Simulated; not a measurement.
# C₃H₉NSi: one molecule under many settings

Aim: run C₃H₉NSi under a spread of inputs, and see what each costs and gives.

Method: the settings change from run to run; program: unnamed code, Gaussian basis.

**1. The molecule**

An earlier PBE0-D4 in a triple-zeta def2 set relaxation fixed the geometry.

SMILES `CC(C)[Si]N`, 14 atoms, charge 0, spin multiplicity 1.

Atoms are counted from 1 here; the program's logs count them from 0.

Bond lengths: C1–C2 1.520 Å, C1–H6 1.096 Å, C1–H7 1.094 Å, C1–H8 1.096 Å, C2–C3 1.531 Å, C2–Si4 1.926 Å, C2–H9 1.102 Å, C3–H10 1.095 Å, C3–H11 1.094 Å, C3–H12 1.095 Å, Si4–N5 1.707 Å, N5–H13 1.010 Å, N5–H14 1.008 Å. Angles: C2–C1–H6 111.4°, C2–C1–H7 112.2°, C2–C1–H8 111.3°, H6–C1–H7 107.0°, H6–C1–H8 106.6°, H7–C1–H8 107.9°, C1–C2–C3 111.4°, C1–C2–Si4 118.5°, C1–C2–H9 108.5°, C3–C2–Si4 107.7°, C3–C2–H9 107.0°, Si4–C2–H9 102.9°, C2–C3–H10 111.2°, C2–C3–H11 112.1°, C2–C3–H12 111.3°, H10–C3–H11 107.2°, H10–C3–H12 107.2°, H11–C3–H12 107.7° and more.

**2. SPW92/6-31G***

This run has charge +1, multiplicity 2, coordinates scaled by 1.05.

Input file in.yaml:

```yaml
crystal:
  periodic: [false, false, false]
  atoms:
    - {symbol: C, position_ang: [-1.106251, -0.247201, 0.703072]}
    - {symbol: C, position_ang: [0.349055, 0.376590, 0.506766]}
    - {symbol: C, position_ang: [1.496644, -0.676445, 0.905686]}
    - {symbol: Si, position_ang: [0.829770, 1.158954, -1.294832]}
    - {symbol: N, position_ang: [-0.663207, 0.806136, -2.222123]}
    - {symbol: H, position_ang: [-1.262400, -0.618312, 1.780637]}
    - {symbol: H, position_ang: [-1.938532, 0.513911, 0.485057]}
    - {symbol: H, position_ang: [-1.267886, -1.155427, 0.015893]}
    - {symbol: H, position_ang: [0.458576, 1.281855, 1.218844]}
    - {symbol: H, position_ang: [1.448411, -1.613961, 0.241758]}
    - {symbol: H, position_ang: [2.549543, -0.231448, 0.790660]}
    - {symbol: H, position_ang: [1.382620, -1.025349, 1.995188]}
    - {symbol: H, position_ang: [-1.531937, 0.319888, -1.856612]}
    - {symbol: H, position_ang: [-0.758054, 1.080256, -3.239753]}
basis:
  gaussian: {orbitals: "6-31G*"}
total_charge: 1
magnetization: {spin_polarized: true, initial_magnetization: 1}
hamiltonian: {xc: {name: SPW92}}
output: {forces: true}
```

Run with:

```console
> dft run in.yaml --threads 4 --pin off --events-out ev --progress --plain --max-ram 10444MiB
```

The log of the run, shortened:

```text
Functional definition: SPW92
  name "SPW92"
  cite "Dirac, Proc. Camb. Phil. Soc. 26, 376 (1930) doi:10.1017/S0305004100016108"
  cite "Slater, Phys. Rev. 81, 385 (1951) doi:10.1103/PhysRev.81.385"
  cite "Perdew & Wang, Phys. Rev. B 45, 13244 (1992) doi:10.1103/PhysRevB.45.13244"
[...]
1283 factors; their error is unknown
[...]
mean field -12541.49916155 eV, -460.8915932534 hartree, gradient 8.2e-5 eV, S^2 0.753581; 2 other end points of the search recorded, 0 dependent functions left out
[...]
reference -12541.49919061 eV, -460.8915943215 hartree; 24, 23 occupied and 73, 74 virtual orbitals, 1283 factors
Total energy: -12541.49919061 eV, -460.8915943215 hartree
Atom 0 at    -1.106251    -0.247201     0.703072 Å, force     0.230470     0.424921    -1.352185 eV/Å
Atom 1 at     0.349055     0.376590     0.506766 Å, force     0.370282    -1.157316     2.642553 eV/Å
Atom 2 at     1.496644    -0.676445     0.905686 Å, force    -0.070663     0.317362    -0.822749 eV/Å
Atom 3 at     0.829770     1.158954    -1.294832 Å, force    -3.534207    -1.423709    -0.392282 eV/Å
Atom 4 at    -0.663207     0.806136    -2.222123 Å, force     1.493952     0.600143     0.129510 eV/Å
Atom 5 at    -1.262400    -0.618312     1.780637 Å, force     0.534620     0.522905    -1.014167 eV/Å
Atom 6 at    -1.938532     0.513911     0.485057 Å, force     0.908402    -0.759909     0.311239 eV/Å
Atom 7 at    -1.267886    -1.155427     0.015893 Å, force     0.244451     0.916212     0.788995 eV/Å
Atom 8 at     0.458576     1.281855     1.218844 Å, force    -0.050269    -0.772378    -0.966836 eV/Å
Atom 9 at     1.448411    -1.613961     0.241758 Å, force    -0.023294     1.007627     0.754192 eV/Å
Atom 10 at     2.549543    -0.231448     0.790660 Å, force    -1.139650    -0.441525     0.216136 eV/Å
Atom 11 at     1.382620    -1.025349     1.995188 Å, force    -0.087793     0.538565    -1.120873 eV/Å
Atom 12 at    -1.531937     0.319888    -1.856612 Å, force     1.093266     0.546558    -0.247084 eV/Å
Atom 13 at    -0.758054     1.080256    -3.239753 Å, force     0.030434    -0.319456     1.073551 eV/Å
Dipole moment:    -0.088760     0.195014    -0.353897 e Å
```

Run time: 1.1 s. Hardware: 4 threads of Arm Neoverse V2, shared host.

Largest force 3.830 eV/Å, ⟨S²⟩ 0.754.

**3. BCCD(T)/6-31G***

Set apart from the defaults: charge +1, multiplicity 2, restricted open-shell orbitals.

Input file in.yaml:

```yaml
crystal:
  periodic: [false, false, false]
  atoms:
    - {symbol: C, position_ang: [-1.053573, -0.235429, 0.669593]}
    - {symbol: C, position_ang: [0.332433, 0.358657, 0.482634]}
    - {symbol: C, position_ang: [1.425375, -0.644233, 0.862558]}
    - {symbol: Si, position_ang: [0.790257, 1.103766, -1.233173]}
    - {symbol: N, position_ang: [-0.631626, 0.767748, -2.116308]}
    - {symbol: H, position_ang: [-1.202286, -0.588868, 1.695845]}
    - {symbol: H, position_ang: [-1.846221, 0.489439, 0.461959]}
    - {symbol: H, position_ang: [-1.207511, -1.100407, 0.015136]}
    - {symbol: H, position_ang: [0.436739, 1.220815, 1.160804]}
    - {symbol: H, position_ang: [1.379439, -1.537106, 0.230246]}
    - {symbol: H, position_ang: [2.428137, -0.220427, 0.753010]}
    - {symbol: H, position_ang: [1.316781, -0.976523, 1.900179]}
    - {symbol: H, position_ang: [-1.458988, 0.304655, -1.768202]}
    - {symbol: H, position_ang: [-0.721956, 1.028815, -3.085479]}
basis:
  gaussian: {orbitals: "6-31G*"}
total_charge: 1
magnetization: {spin_polarized: false, initial_magnetization: 1}
hamiltonian: {xc: {name: HF}}
correlation: {method: bccd_t}
```

Launched as before.

The log of the run, shortened:

```text
Functional definition: HF
  name "HF"
  cite "Fock, Z. Phys. 61, 126 (1930) doi:10.1007/BF01340294"
  parent pbe
[...]
1022 factors; integrals over basis functions are off by at most 8.3e-4 eV
[...]
mean field -12569.79396517 eV, -461.9314081075 hartree, gradient 4.0e-6 eV, S^2 0.750000; 2 other end points of the search recorded, 0 dependent functions left out
[...]
determinant -12569.79396517 eV, -461.9314081075 hartree, with singles and doubles -12588.33049043 eV, -462.6126128463 hartree
determinant -12567.92883829 eV, -461.8628659592 hartree, with singles and doubles -12586.00784734 eV, -462.5272572872 hartree
9 core orbitals not correlated: weight in the atoms' cores, before any rotation towards them, 1.000 or more for the frozen orbitals, at most 0.000 for the correlated occupied ones
reference -12569.79396517 eV, -461.9314081075 hartree; 15, 14 occupied and 73, 74 virtual orbitals, 1022 factors
second order -16.92699235 eV of doubles, -0.04623180 eV of singles
cycle   1  -18.50485813 eV  change    3.2e-2 eV  update   1.7e-2
[...]
cycle  10  -18.50732885 eV  change    1.6e-5 eV  update   2.2e-5
perturbative correction -0.61866534 eV, -0.0227355320 hartree
Total energy: -12588.91995935 eV, -462.6342754298 hartree
```

Wall time 23 s (4 threads of Arm Neoverse V2, shared host); peak memory 1.1 GiB.

**4. wB97X-V/aug-cc-pVTZ**

Options: atoms shaken by 0.03 Å, a grid of angular degree 47.

Input file in.yaml:

```yaml
crystal:
  periodic: [false, false, false]
  atoms:
    - {symbol: C, position_ang: [-1.002827, -0.234749, 0.685941]}
    - {symbol: C, position_ang: [0.370379, 0.367399, 0.479651]}
    - {symbol: C, position_ang: [1.426531, -0.605409, 0.802723]}
    - {symbol: Si, position_ang: [0.794131, 1.113001, -1.216170]}
    - {symbol: N, position_ang: [-0.632092, 0.803762, -2.130607]}
    - {symbol: H, position_ang: [-1.209728, -0.593057, 1.716836]}
    - {symbol: H, position_ang: [-1.858157, 0.480165, 0.447480]}
    - {symbol: H, position_ang: [-1.186505, -1.125348, 0.030967]}
    - {symbol: H, position_ang: [0.442885, 1.258699, 1.147083]}
    - {symbol: H, position_ang: [1.385891, -1.524945, 0.257450]}
    - {symbol: H, position_ang: [2.420669, -0.193063, 0.700289]}
    - {symbol: H, position_ang: [1.301043, -0.904581, 1.894517]}
    - {symbol: H, position_ang: [-1.429131, 0.324569, -1.815636]}
    - {symbol: H, position_ang: [-0.691051, 1.005481, -3.086312]}
basis:
  gaussian: {orbitals: aug-cc-pVTZ, final_grid: {core_spheres: 20, valence_spheres: 16, degree: 47}}
hamiltonian: {xc: {name: wB97X-V}}
output: {forces: true}
```

Launched as before.

The log of the run, shortened:

```text
Functional definition: wB97X-V
  name "wB97X-V"
  cite "Mardirossian & Head-Gordon, Phys. Chem. Chem. Phys. 16, 9904 (2014) doi:10.1039/C3CP54374A"
  cite "Becke, J. Chem. Phys. 107, 8554 (1997) doi:10.1063/1.475007"
  cite "Vydrov & Van Voorhis, J. Chem. Phys. 133, 244103 (2010) doi:10.1063/1.3521275"
[...]
      + integral(e_c_pw_opposite_spin*poly(b97_u_opposite, cos0, cos1)) + vv10(b, c)
1718 factors; their error is unknown
698 factors; integrals over basis functions are off by at most 2.7e-5 eV
[...]
mean field -12624.60539032 eV, -463.9456908293 hartree, gradient 2.4e-5 eV, S^2 0.000000; 0 other end points of the search recorded, 0 dependent functions left out
[...]
reference -12624.60538683 eV, -463.9456907011 hartree; 24, 24 occupied and 417, 417 virtual orbitals, 1718 factors
Total energy: -12624.60538683 eV, -463.9456907011 hartree
[...]
Atom 4 at    -0.632092     0.803762    -2.130607 Å, force     1.253385     0.196965     1.076939 eV/Å
Atom 5 at    -1.209728    -0.593057     1.716836 Å, force     0.378097     0.227494    -0.324602 eV/Å
Atom 6 at    -1.858157     0.480165     0.447480 Å, force     1.054325    -0.635372     0.265999 eV/Å
Atom 7 at    -1.186505    -1.125348     0.030967 Å, force     0.302823     0.539723     0.357140 eV/Å
Atom 8 at     0.442885     1.258699     1.147083 Å, force     0.194817    -0.428921    -0.134098 eV/Å
Atom 9 at     1.385891    -1.524945     0.257450 Å, force    -0.172953    -0.604138    -0.697319 eV/Å
Atom 10 at     2.420669    -0.193063     0.700289 Å, force     0.473416     0.109652    -0.057560 eV/Å
Atom 11 at     1.301043    -0.904581     1.894517 Å, force     0.378629     0.168054    -1.062459 eV/Å
Atom 12 at    -1.429131     0.324569    -1.815636 Å, force    -1.125224    -0.663115     0.546835 eV/Å
Atom 13 at    -0.691051     1.005481    -3.086312 Å, force    -0.007122     0.430619    -1.452757 eV/Å
Dipole moment:    -0.358668    -0.175793     0.011249 e Å
```

It took 23 s on 4 threads of Arm Neoverse V2, shared host; peak memory 3 GiB.

Largest force 3.066 eV/Å, dipole 1.92 D.

**5. CAM-B3LYP/6-31++G****

Input file in.yaml:

```yaml
crystal:
  periodic: [false, false, false]
  atoms:
    - {symbol: C, position_ang: [-1.053573, -0.235429, 0.669593]}
    - {symbol: C, position_ang: [0.332433, 0.358657, 0.482634]}
    - {symbol: C, position_ang: [1.425375, -0.644233, 0.862558]}
    - {symbol: Si, position_ang: [0.790257, 1.103766, -1.233173]}
    - {symbol: N, position_ang: [-0.631626, 0.767748, -2.116308]}
    - {symbol: H, position_ang: [-1.202286, -0.588868, 1.695845]}
    - {symbol: H, position_ang: [-1.846221, 0.489439, 0.461959]}
    - {symbol: H, position_ang: [-1.207511, -1.100407, 0.015136]}
    - {symbol: H, position_ang: [0.436739, 1.220815, 1.160804]}
    - {symbol: H, position_ang: [1.379439, -1.537106, 0.230246]}
    - {symbol: H, position_ang: [2.428137, -0.220427, 0.753010]}
    - {symbol: H, position_ang: [1.316781, -0.976523, 1.900179]}
    - {symbol: H, position_ang: [-1.458988, 0.304655, -1.768202]}
    - {symbol: H, position_ang: [-0.721956, 1.028815, -3.085479]}
basis:
  gaussian: {orbitals: "6-31++G**"}
hamiltonian: {xc: {name: CAM-B3LYP}}
output: {forces: true}
```

The command is unchanged.

The log of the run, shortened:

```text
Functional definition: CAM-B3LYP
  name "CAM-B3LYP"
  cite "Yanai, Tew & Handy, Chem. Phys. Lett. 393, 51 (2004) doi:10.1016/j.cplett.2004.06.011"
  cite "Iikura, Tsuneda, Yanai & Hirao, J. Chem. Phys. 115, 3540 (2001) doi:10.1063/1.1383587"
  cite "Becke, Phys. Rev. A 38, 3098 (1988) doi:10.1103/PhysRevA.38.3098"
  cite "Lee, Yang & Parr, Phys. Rev. B 37, 785 (1988) doi:10.1103/PhysRevB.37.785"
  cite "Vosko, Wilk & Nusair, Can. J. Phys. 58, 1200 (1980) doi:10.1139/p80-159"
[...]
  # Exact exchange under (alpha + beta erf(omega r))/r, Becke's under what is left of 1/r.
[...]
1387 factors; integrals over basis functions are off by at most 1.2e-3 eV
467 factors; integrals over basis functions are off by at most 1.7e-5 eV
[...]
mean field -12622.86588670 eV, -463.8817652504 hartree, gradient 7.2e-5 eV, S^2 0.000000; 0 other end points of the search recorded, 0 dependent functions left out
[...]
Atom 4 at    -0.631626     0.767748    -2.116308 Å, force    -0.163427    -0.034223    -0.103353 eV/Å
Atom 5 at    -1.202286    -0.588868     1.695845 Å, force    -0.008484    -0.012134     0.042278 eV/Å
Atom 6 at    -1.846221     0.489439     0.461959 Å, force    -0.042909     0.025681     0.002312 eV/Å
Atom 7 at    -1.207511    -1.100407     0.015136 Å, force    -0.015974    -0.043152    -0.020147 eV/Å
Atom 8 at     0.436739     1.220815     1.160804 Å, force    -0.005907     0.007537     0.042658 eV/Å
Atom 9 at     1.379439    -1.537106     0.230246 Å, force     0.004277    -0.055973    -0.016388 eV/Å
Atom 10 at     2.428137    -0.220427     0.753010 Å, force     0.047312     0.004584     0.018875 eV/Å
Atom 11 at     1.316781    -0.976523     1.900179 Å, force     0.009260    -0.025730     0.042778 eV/Å
Atom 12 at    -1.458988     0.304655    -1.768202 Å, force    -0.127448    -0.061378     0.021632 eV/Å
Atom 13 at    -0.721956     1.028815    -3.085479 Å, force    -0.027314     0.040132    -0.158898 eV/Å
Dipole moment:    -0.369873    -0.136640    -0.003384 e Å
```

It took 3.1 s on 4 threads of Arm Neoverse V2, shared host; peak memory 0.45 GiB.

Largest force 0.341 eV/Å, dipole 1.89 D.

(Continued in part 2 of 2.)
